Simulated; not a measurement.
# NbAs2: how settings move the results, part 2 of 2

The task, for NbAs2: see how the occupation rule and width moves the results.

DFT PBE, scalar-relativistic, plane waves, PAW. The steps go on from the part before.

## 9. Occupation rule and width set to Methfessel–Paxton 0.02 eV

input.yaml

```yaml
crystal:
  lattice:
    - [4.684, -1.698, 0.0]
    - [4.684, 1.698, 0.0]
    - [-3.83093, 0.0, 6.79326]
  atoms:
    - { symbol: Nb, position: [0.1574, 0.1574, 0.1965] }
    - { symbol: Nb, position: [0.8426, 0.8426, 0.8035] }
    - { symbol: As, position: [0.4059, 0.4059, 0.1084] }
    - { symbol: As, position: [0.5941, 0.5941, 0.8916] }
    - { symbol: As, position: [0.86, 0.86, 0.472] }
    - { symbol: As, position: [0.14, 0.14, 0.528] }
basis:
  ecutwfc: 420
kpoints:
  mp_grid: { grid: [12, 12, 6] }
hamiltonian:
  xc: pbe
scf:
  occupations: { method: methfessel_paxton, width: 0.02 }
output:
  forces: true
  stress: true
  eigenvalues: true
```

Launch:

```bash
> dft run input.yaml --threads 1 --pin off --max-ram 2560MiB --backend cpu --events-out ev --progress --plain --runs-dir out
```

Output (excerpt; [...] marks lines left out):

```text
[...]
SCF converged after 7 iterations
Stability not checked: this state was not tested for a lower state beside it, because cold or Methfessel-Paxton smearing, or corrected tetrahedra, fill the levels in a way that the test cannot read (fill_not_monotonic; see scf.lower_state_search)
Free energy (F): -28532.319542 eV
[...]
E sigma→0 (E₀):  -28532.319546 eV
Entropy (-TS):   0.000016 eV (0.003 meV/atom)
Fermi energy:    14.638301 eV
[...]
--- Forces (eV/Å), atoms counted from 1 ---
  atom   1  Nb     0.02555666     0.00000000    -0.07985000
  atom   2  Nb    -0.02555666     0.00000000     0.07985000
  atom   3  As    -0.03215469     0.00000000    -0.01565531
  atom   4  As     0.03215469     0.00000000     0.01565531
  atom   5  As    -0.12329167     0.00000000    -0.04503691
  atom   6  As     0.12329167     0.00000000     0.04503691
[...]
--- Stress (GPa, compression-positive) ---
        3.266664      -0.000000      -0.095553
       -0.000000       1.954115      -0.000000
       -0.095553      -0.000000       2.854189
  P = ⅓ Tr σ = 2.6917 GPa (26.917 kbar)
--- Band table (eV; the first three rows and the last of 242) ---
[...]
```

It took 58 s on 1 thread of Intel Xeon at 2.70GHz, shared host; peak memory 1.1 GiB.

Read-out: -4755.3866 eV/atom at zero smearing, pressure 2.69 GPa, largest force 0.131 eV/Å and no gap on the mesh.

## 10. Occupation rule and width set to Methfessel–Paxton 0.1 eV

Edit input.yaml of step 9 so:

```diff
@@ -19,3 +19,3 @@
 scf:
-  occupations: { method: methfessel_paxton, width: 0.02 }
+  occupations: { method: methfessel_paxton, width: 0.1 }
 output:
```

Launch:

```bash
> dft run input.yaml --threads 1 --pin off --max-ram 2560MiB --backend cpu --events-out ev --progress --plain --runs-dir out
```

Output (excerpt; [...] marks lines left out):

```text
Warning: RAYON_NUM_THREADS=1 ignored (pool sized by the plan → 1); use --threads N
[...]
[... 4 set-up lines as earlier in the session ...]
[...]
Crystal: 6 atoms, lattice volume = 108.059 Å³
Basis set: ecut = 420 eV, 2131 PW (Γ), exchange–correlation on 72×72×108 points (8 copies of the dense FFT grid, shifted against one another)
Bands: 52, of which v1, the nominal top of the filled ones, is band 43 counted from 1 (42 counted from 0)
[... 2 set-up lines as earlier in the session ...]
k-points: 242 of 864
[...]
SCF iter   1: F=—  HF=-28532.313715 eV  |F-HF|=—  |Δ(HF+E_count)|=         —  Δρ=4.80e-3  dr2=1.12e-2  ethr=1.77e-3  ⟨swp⟩=6.2  Hψ=46192  notcnv=0
[...]
SCF converged after 8 iterations
Stability not checked: this state was not tested for a lower state beside it, because cold or Methfessel-Paxton smearing, or corrected tetrahedra, fill the levels in a way that the test cannot read (fill_not_monotonic; see scf.lower_state_search)
Free energy (F): -28532.319560 eV
[...]
E sigma→0 (E₀):  -28532.319564 eV
Entropy (-TS):   0.000017 eV (0.003 meV/atom)
Fermi energy:    14.630676 eV
[...]
--- Forces (eV/Å), atoms counted from 1 ---
  atom   1  Nb     0.02302160     0.00000000    -0.08509711
  atom   2  Nb    -0.02302160     0.00000000     0.08509711
  atom   3  As    -0.03373785     0.00000000    -0.01578815
  atom   4  As     0.03373785     0.00000000     0.01578815
  atom   5  As    -0.12507746     0.00000000    -0.04235498
  atom   6  As     0.12507746     0.00000000     0.04235498
[...]
--- Stress (GPa, compression-positive) ---
        3.293808      -0.000000      -0.091775
       -0.000000       1.933937      -0.000000
       -0.091776      -0.000000       2.849541
  P = ⅓ Tr σ = 2.6924 GPa (26.924 kbar)
--- Band table (eV; the first three rows and the last of 242) ---
[...]
```

It took 61 s on 1 thread of Intel Xeon at 2.70GHz, shared host; peak memory 1.1 GiB.

This run gives -4755.3866 eV/atom at zero smearing, pressure 2.69 GPa, largest force 0.132 eV/Å and no gap on the mesh.

## 11. Occupation rule and width set to cold 0.01 eV

Edit input.yaml of step 10 so:

```diff
@@ -19,3 +19,3 @@
 scf:
-  occupations: { method: methfessel_paxton, width: 0.1 }
+  occupations: { method: cold, width: 0.01 }
 output:
```

Launch:

```bash
> dft run input.yaml --threads 1 --pin off --max-ram 2560MiB --backend cpu --events-out ev --progress --plain --runs-dir out
```

Output (excerpt; [...] marks lines left out):

```text
Warning: RAYON_NUM_THREADS=1 ignored (pool sized by the plan → 1); use --threads N
[...]
[... 4 set-up lines as earlier in the session ...]
[...]
Crystal: 6 atoms, lattice volume = 108.059 Å³
Basis set: ecut = 420 eV, 2131 PW (Γ), exchange–correlation on 72×72×108 points (8 copies of the dense FFT grid, shifted against one another)
Bands: 52, of which v1, the nominal top of the filled ones, is band 43 counted from 1 (42 counted from 0)
[... 2 set-up lines as earlier in the session ...]
k-points: 242 of 864
[...]
SCF iter   1: F=—  HF=-28532.313684 eV  |F-HF|=—  |Δ(HF+E_count)|=         —  Δρ=4.81e-3  dr2=1.12e-2  ethr=1.77e-3  ⟨swp⟩=6.1  Hψ=46392  notcnv=0
[...]
SCF converged after 7 iterations
Stability not checked: this state was not tested for a lower state beside it, because cold or Methfessel-Paxton smearing, or corrected tetrahedra, fill the levels in a way that the test cannot read (fill_not_monotonic; see scf.lower_state_search)
Free energy (F): -28532.319551 eV
[...]
E sigma→0 (E₀):  -28532.319546 eV
Entropy (-TS):   -0.000017 eV (-0.003 meV/atom)
Fermi energy:    14.643151 eV
[...]
--- Forces (eV/Å), atoms counted from 1 ---
  atom   1  Nb     0.02539681     0.00000000    -0.08014800
  atom   2  Nb    -0.02539681     0.00000000     0.08014800
  atom   3  As    -0.03225201     0.00000000    -0.01564718
  atom   4  As     0.03225201     0.00000000     0.01564718
  atom   5  As    -0.12335788     0.00000000    -0.04482291
  atom   6  As     0.12335788     0.00000000     0.04482291
[...]
--- Stress (GPa, compression-positive) ---
        3.268188      -0.000000      -0.095271
       -0.000000       1.952962      -0.000000
       -0.095271      -0.000000       2.853971
  P = ⅓ Tr σ = 2.6917 GPa (26.917 kbar)
--- Band table (eV; the first three rows and the last of 242) ---
[...]
```

Wall time 59 s (1 thread of Intel Xeon at 2.70GHz, shared host); peak memory 1.1 GiB.

Read-out: -4755.3866 eV/atom at zero smearing, pressure 2.69 GPa, largest force 0.131 eV/Å and no gap on the mesh.

## 12. Occupation rule and width set to cold 0.05 eV

Edit input.yaml of step 11 so:

```diff
@@ -19,3 +19,3 @@
 scf:
-  occupations: { method: cold, width: 0.01 }
+  occupations: { method: cold, width: 0.05 }
 output:
```

Launch:

```bash
> dft run input.yaml --threads 1 --pin off --max-ram 2560MiB --backend cpu --events-out ev --progress --plain --runs-dir out
```

Output (excerpt; [...] marks lines left out):

```text
[...]
SCF converged after 8 iterations
Stability not checked: this state was not tested for a lower state beside it, because cold or Methfessel-Paxton smearing, or corrected tetrahedra, fill the levels in a way that the test cannot read (fill_not_monotonic; see scf.lower_state_search)
Free energy (F): -28532.319512 eV
[...]
E sigma→0 (E₀):  -28532.319520 eV
Entropy (-TS):   0.000025 eV (0.004 meV/atom)
Fermi energy:    14.632376 eV
[...]
--- Forces (eV/Å), atoms counted from 1 ---
  atom   1  Nb     0.02275771     0.00000000    -0.08447705
  atom   2  Nb    -0.02275771     0.00000000     0.08447705
  atom   3  As    -0.03368503     0.00000000    -0.01630600
  atom   4  As     0.03368503     0.00000000     0.01630600
  atom   5  As    -0.12226220     0.00000000    -0.04348699
  atom   6  As     0.12226220     0.00000000     0.04348699
[...]
--- Stress (GPa, compression-positive) ---
        3.294831      -0.000000      -0.097376
       -0.000000       1.938281      -0.000000
       -0.097377      -0.000000       2.843775
  P = ⅓ Tr σ = 2.6923 GPa (26.923 kbar)
--- Band table (eV; the first three rows and the last of 242) ---
[...]
```

It took 69 s on 1 thread of Intel Xeon at 2.70GHz, shared host; peak memory 1.1 GiB.

Result: -4755.3866 eV/atom at zero smearing, pressure 2.69 GPa, largest force 0.130 eV/Å and no gap on the mesh.

## 13. Occupation rule and width set to cold 0.2 eV

Edit input.yaml of step 12 so:

```diff
@@ -19,3 +19,3 @@
 scf:
-  occupations: { method: cold, width: 0.05 }
+  occupations: { method: cold, width: 0.2 }
 output:
```

Launch:

```bash
> dft run input.yaml --threads 1 --pin off --max-ram 2560MiB --backend cpu --events-out ev --progress --plain --runs-dir out
```

Output (excerpt; [...] marks lines left out):

```text
Warning: RAYON_NUM_THREADS=1 ignored (pool sized by the plan → 1); use --threads N
[...]
[... 4 set-up lines as earlier in the session ...]
[...]
Crystal: 6 atoms, lattice volume = 108.059 Å³
Basis set: ecut = 420 eV, 2131 PW (Γ), exchange–correlation on 72×72×108 points (8 copies of the dense FFT grid, shifted against one another)
Bands: 52, of which v1, the nominal top of the filled ones, is band 43 counted from 1 (42 counted from 0)
[... 2 set-up lines as earlier in the session ...]
k-points: 242 of 864
[...]
SCF iter   1: F=—  HF=-28532.311526 eV  |F-HF|=—  |Δ(HF+E_count)|=         —  Δρ=4.80e-3  dr2=1.14e-2  ethr=1.77e-3  ⟨swp⟩=5.6  Hψ=44973  notcnv=0
[...]
SCF converged after 8 iterations
Stability not checked: this state was not tested for a lower state beside it, because cold or Methfessel-Paxton smearing, or corrected tetrahedra, fill the levels in a way that the test cannot read (fill_not_monotonic; see scf.lower_state_search)
Free energy (F): -28532.317330 eV
[...]
E sigma→0 (E₀):  -28532.319748 eV
Entropy (-TS):   0.007253 eV (1.209 meV/atom)
Fermi energy:    14.621182 eV
[...]
--- Forces (eV/Å), atoms counted from 1 ---
  atom   1  Nb     0.03235235     0.00000000    -0.08858780
  atom   2  Nb    -0.03235235     0.00000000     0.08858780
  atom   3  As    -0.04524875     0.00000000    -0.01873777
  atom   4  As     0.04524875     0.00000000     0.01873777
  atom   5  As    -0.12982432     0.00000000    -0.03877345
  atom   6  As     0.12982432     0.00000000     0.03877345
[...]
--- Stress (GPa, compression-positive) ---
        3.265735      -0.000000      -0.094951
       -0.000000       1.888287      -0.000000
       -0.094952      -0.000000       2.908979
  P = ⅓ Tr σ = 2.6877 GPa (26.877 kbar)
--- Band table (eV; the first three rows and the last of 242) ---
[...]
```

It took 71 s on 1 thread of Intel Xeon at 2.70GHz, shared host; peak memory 1.1 GiB.

Result: -4755.3866 eV/atom at zero smearing, pressure 2.69 GPa, largest force 0.135 eV/Å and no gap on the mesh.

## 14. Occupation rule and width set to tetrahedron

Edit input.yaml of step 13 so:

```diff
@@ -19,3 +19,3 @@
 scf:
-  occupations: { method: cold, width: 0.2 }
+  occupations: { method: tetrahedron }
 output:
```

Launch:

```bash
> dft run input.yaml --threads 1 --pin off --max-ram 2560MiB --backend cpu --events-out ev --progress --plain --runs-dir out
```

Output (excerpt; [...] marks lines left out):

```text
Warning: output.forces, output.stress, relax.cell or npt_langevin: where a Kohn–Sham band that disperses or a degenerate level is filled in part under the method tetrahedron, the forces or the stress that this run publishes need not agree with its energy (scf.occupations.method in the [...]
Warning: RAYON_NUM_THREADS=1 ignored (pool sized by the plan → 1); use --threads N
[...]
[... 4 set-up lines as earlier in the session ...]
[...]
Crystal: 6 atoms, lattice volume = 108.059 Å³
Basis set: ecut = 420 eV, 2131 PW (Γ), exchange–correlation on 72×72×108 points (8 copies of the dense FFT grid, shifted against one another)
Bands: 52, of which v1, the nominal top of the filled ones, is band 43 counted from 1 (42 counted from 0)
[... 2 set-up lines as earlier in the session ...]
k-points: 242 of 864
[...]
SCF converged after 8 iterations
Stability not checked: this state was not tested for a lower state beside it, because cold or Methfessel-Paxton smearing, or corrected tetrahedra, fill the levels in a way that the test cannot read (fill_not_monotonic; see scf.lower_state_search)
Free energy (F): -28532.319054 eV
[...]
E sigma→0 (E₀):  -28532.319054 eV
Entropy (-TS):   0.000000 eV (0.000 meV/atom)
Fermi energy:    14.615849 eV
[...]
--- Forces (eV/Å), atoms counted from 1 ---
  atom   1  Nb     0.01286277     0.00000000    -0.08884925
  atom   2  Nb    -0.01286277     0.00000000     0.08884925
  atom   3  As    -0.02120893     0.00000000    -0.01335079
  atom   4  As     0.02120893     0.00000000     0.01335079
  atom   5  As    -0.11871241     0.00000000    -0.04077937
  atom   6  As     0.11871241     0.00000000     0.04077937
[...]
--- Stress (GPa, compression-positive) ---
        3.175438      -0.000000      -0.113863
       -0.000000       2.035777      -0.000000
       -0.113863      -0.000000       2.864137
  P = ⅓ Tr σ = 2.6918 GPa (26.918 kbar)
--- Band table (eV; the first three rows and the last of 242) ---
[...]
```

It took 78 s on 1 thread of Intel Xeon at 2.70GHz, shared host; peak memory 1.1 GiB.

Result: -4755.3865 eV/atom at zero smearing, pressure 2.69 GPa, largest force 0.126 eV/Å and no gap on the mesh. The log warns that forces and stress under tetrahedra may miss the energy's slope.

## 15. What the occupation rule and width changes

ΔE: energy per atom at zero smearing, less that of the base run (12×12×6 mesh through Γ, Gaussian smearing of 0.1 eV). Pressure is positive in compression.

```tsv
rule, width (eV)	ΔE (meV/atom)	ΔF, free energy (meV/atom)	pressure (GPa)	largest change of a force component (eV/Å)	SCF cycles	CPU time
Gaussian 0.1	0.00	0.00	2.69	0.000	8	1.7 min
Gaussian 0.01	0.01	0.24	2.69	0.005	7	68 s
Gaussian 0.02	0.01	0.23	2.69	0.005	7	61 s
Gaussian 0.3	0.50	-2.18	2.72	0.015	8	71 s
Gaussian 0.5	3.48	-8.86	2.81	0.032	8	1.7 min
Fermi–Dirac 0.1	0.35	-1.55	2.71	0.009	8	85 s
Fermi–Dirac 0.3	14.1	-34.0	3.22	0.064	8	73 s
Methfessel–Paxton 0.02	0.01	0.24	2.69	0.005	7	58 s
Methfessel–Paxton 0.1	0.00	0.24	2.69	0.003	8	61 s
cold 0.01	0.01	0.24	2.69	0.005	7	59 s
cold 0.05	0.01	0.24	2.69	0.006	8	69 s
cold 0.2	-0.03	0.61	2.69	0.010	8	71 s
tetrahedron	0.09	0.32	2.69	0.014	8	78 s
```

Times: CPU seconds on a shared machine, a rough guide.

## 16. Summary of results

The summary covers parts 1 to 2.

| quantity | value |
| --- | --- |
| largest energy shift, occupation rule and width | 14.1 meV/atom at Fermi–Dirac 0.3 |

In words: Smearing shifts the free energy by as much as 34.0 meV/atom (Fermi–Dirac 0.3); extrapolating to zero width leaves 14.1 at most. In a metal, forces and stress under tetrahedra need not match the slope of their energy.
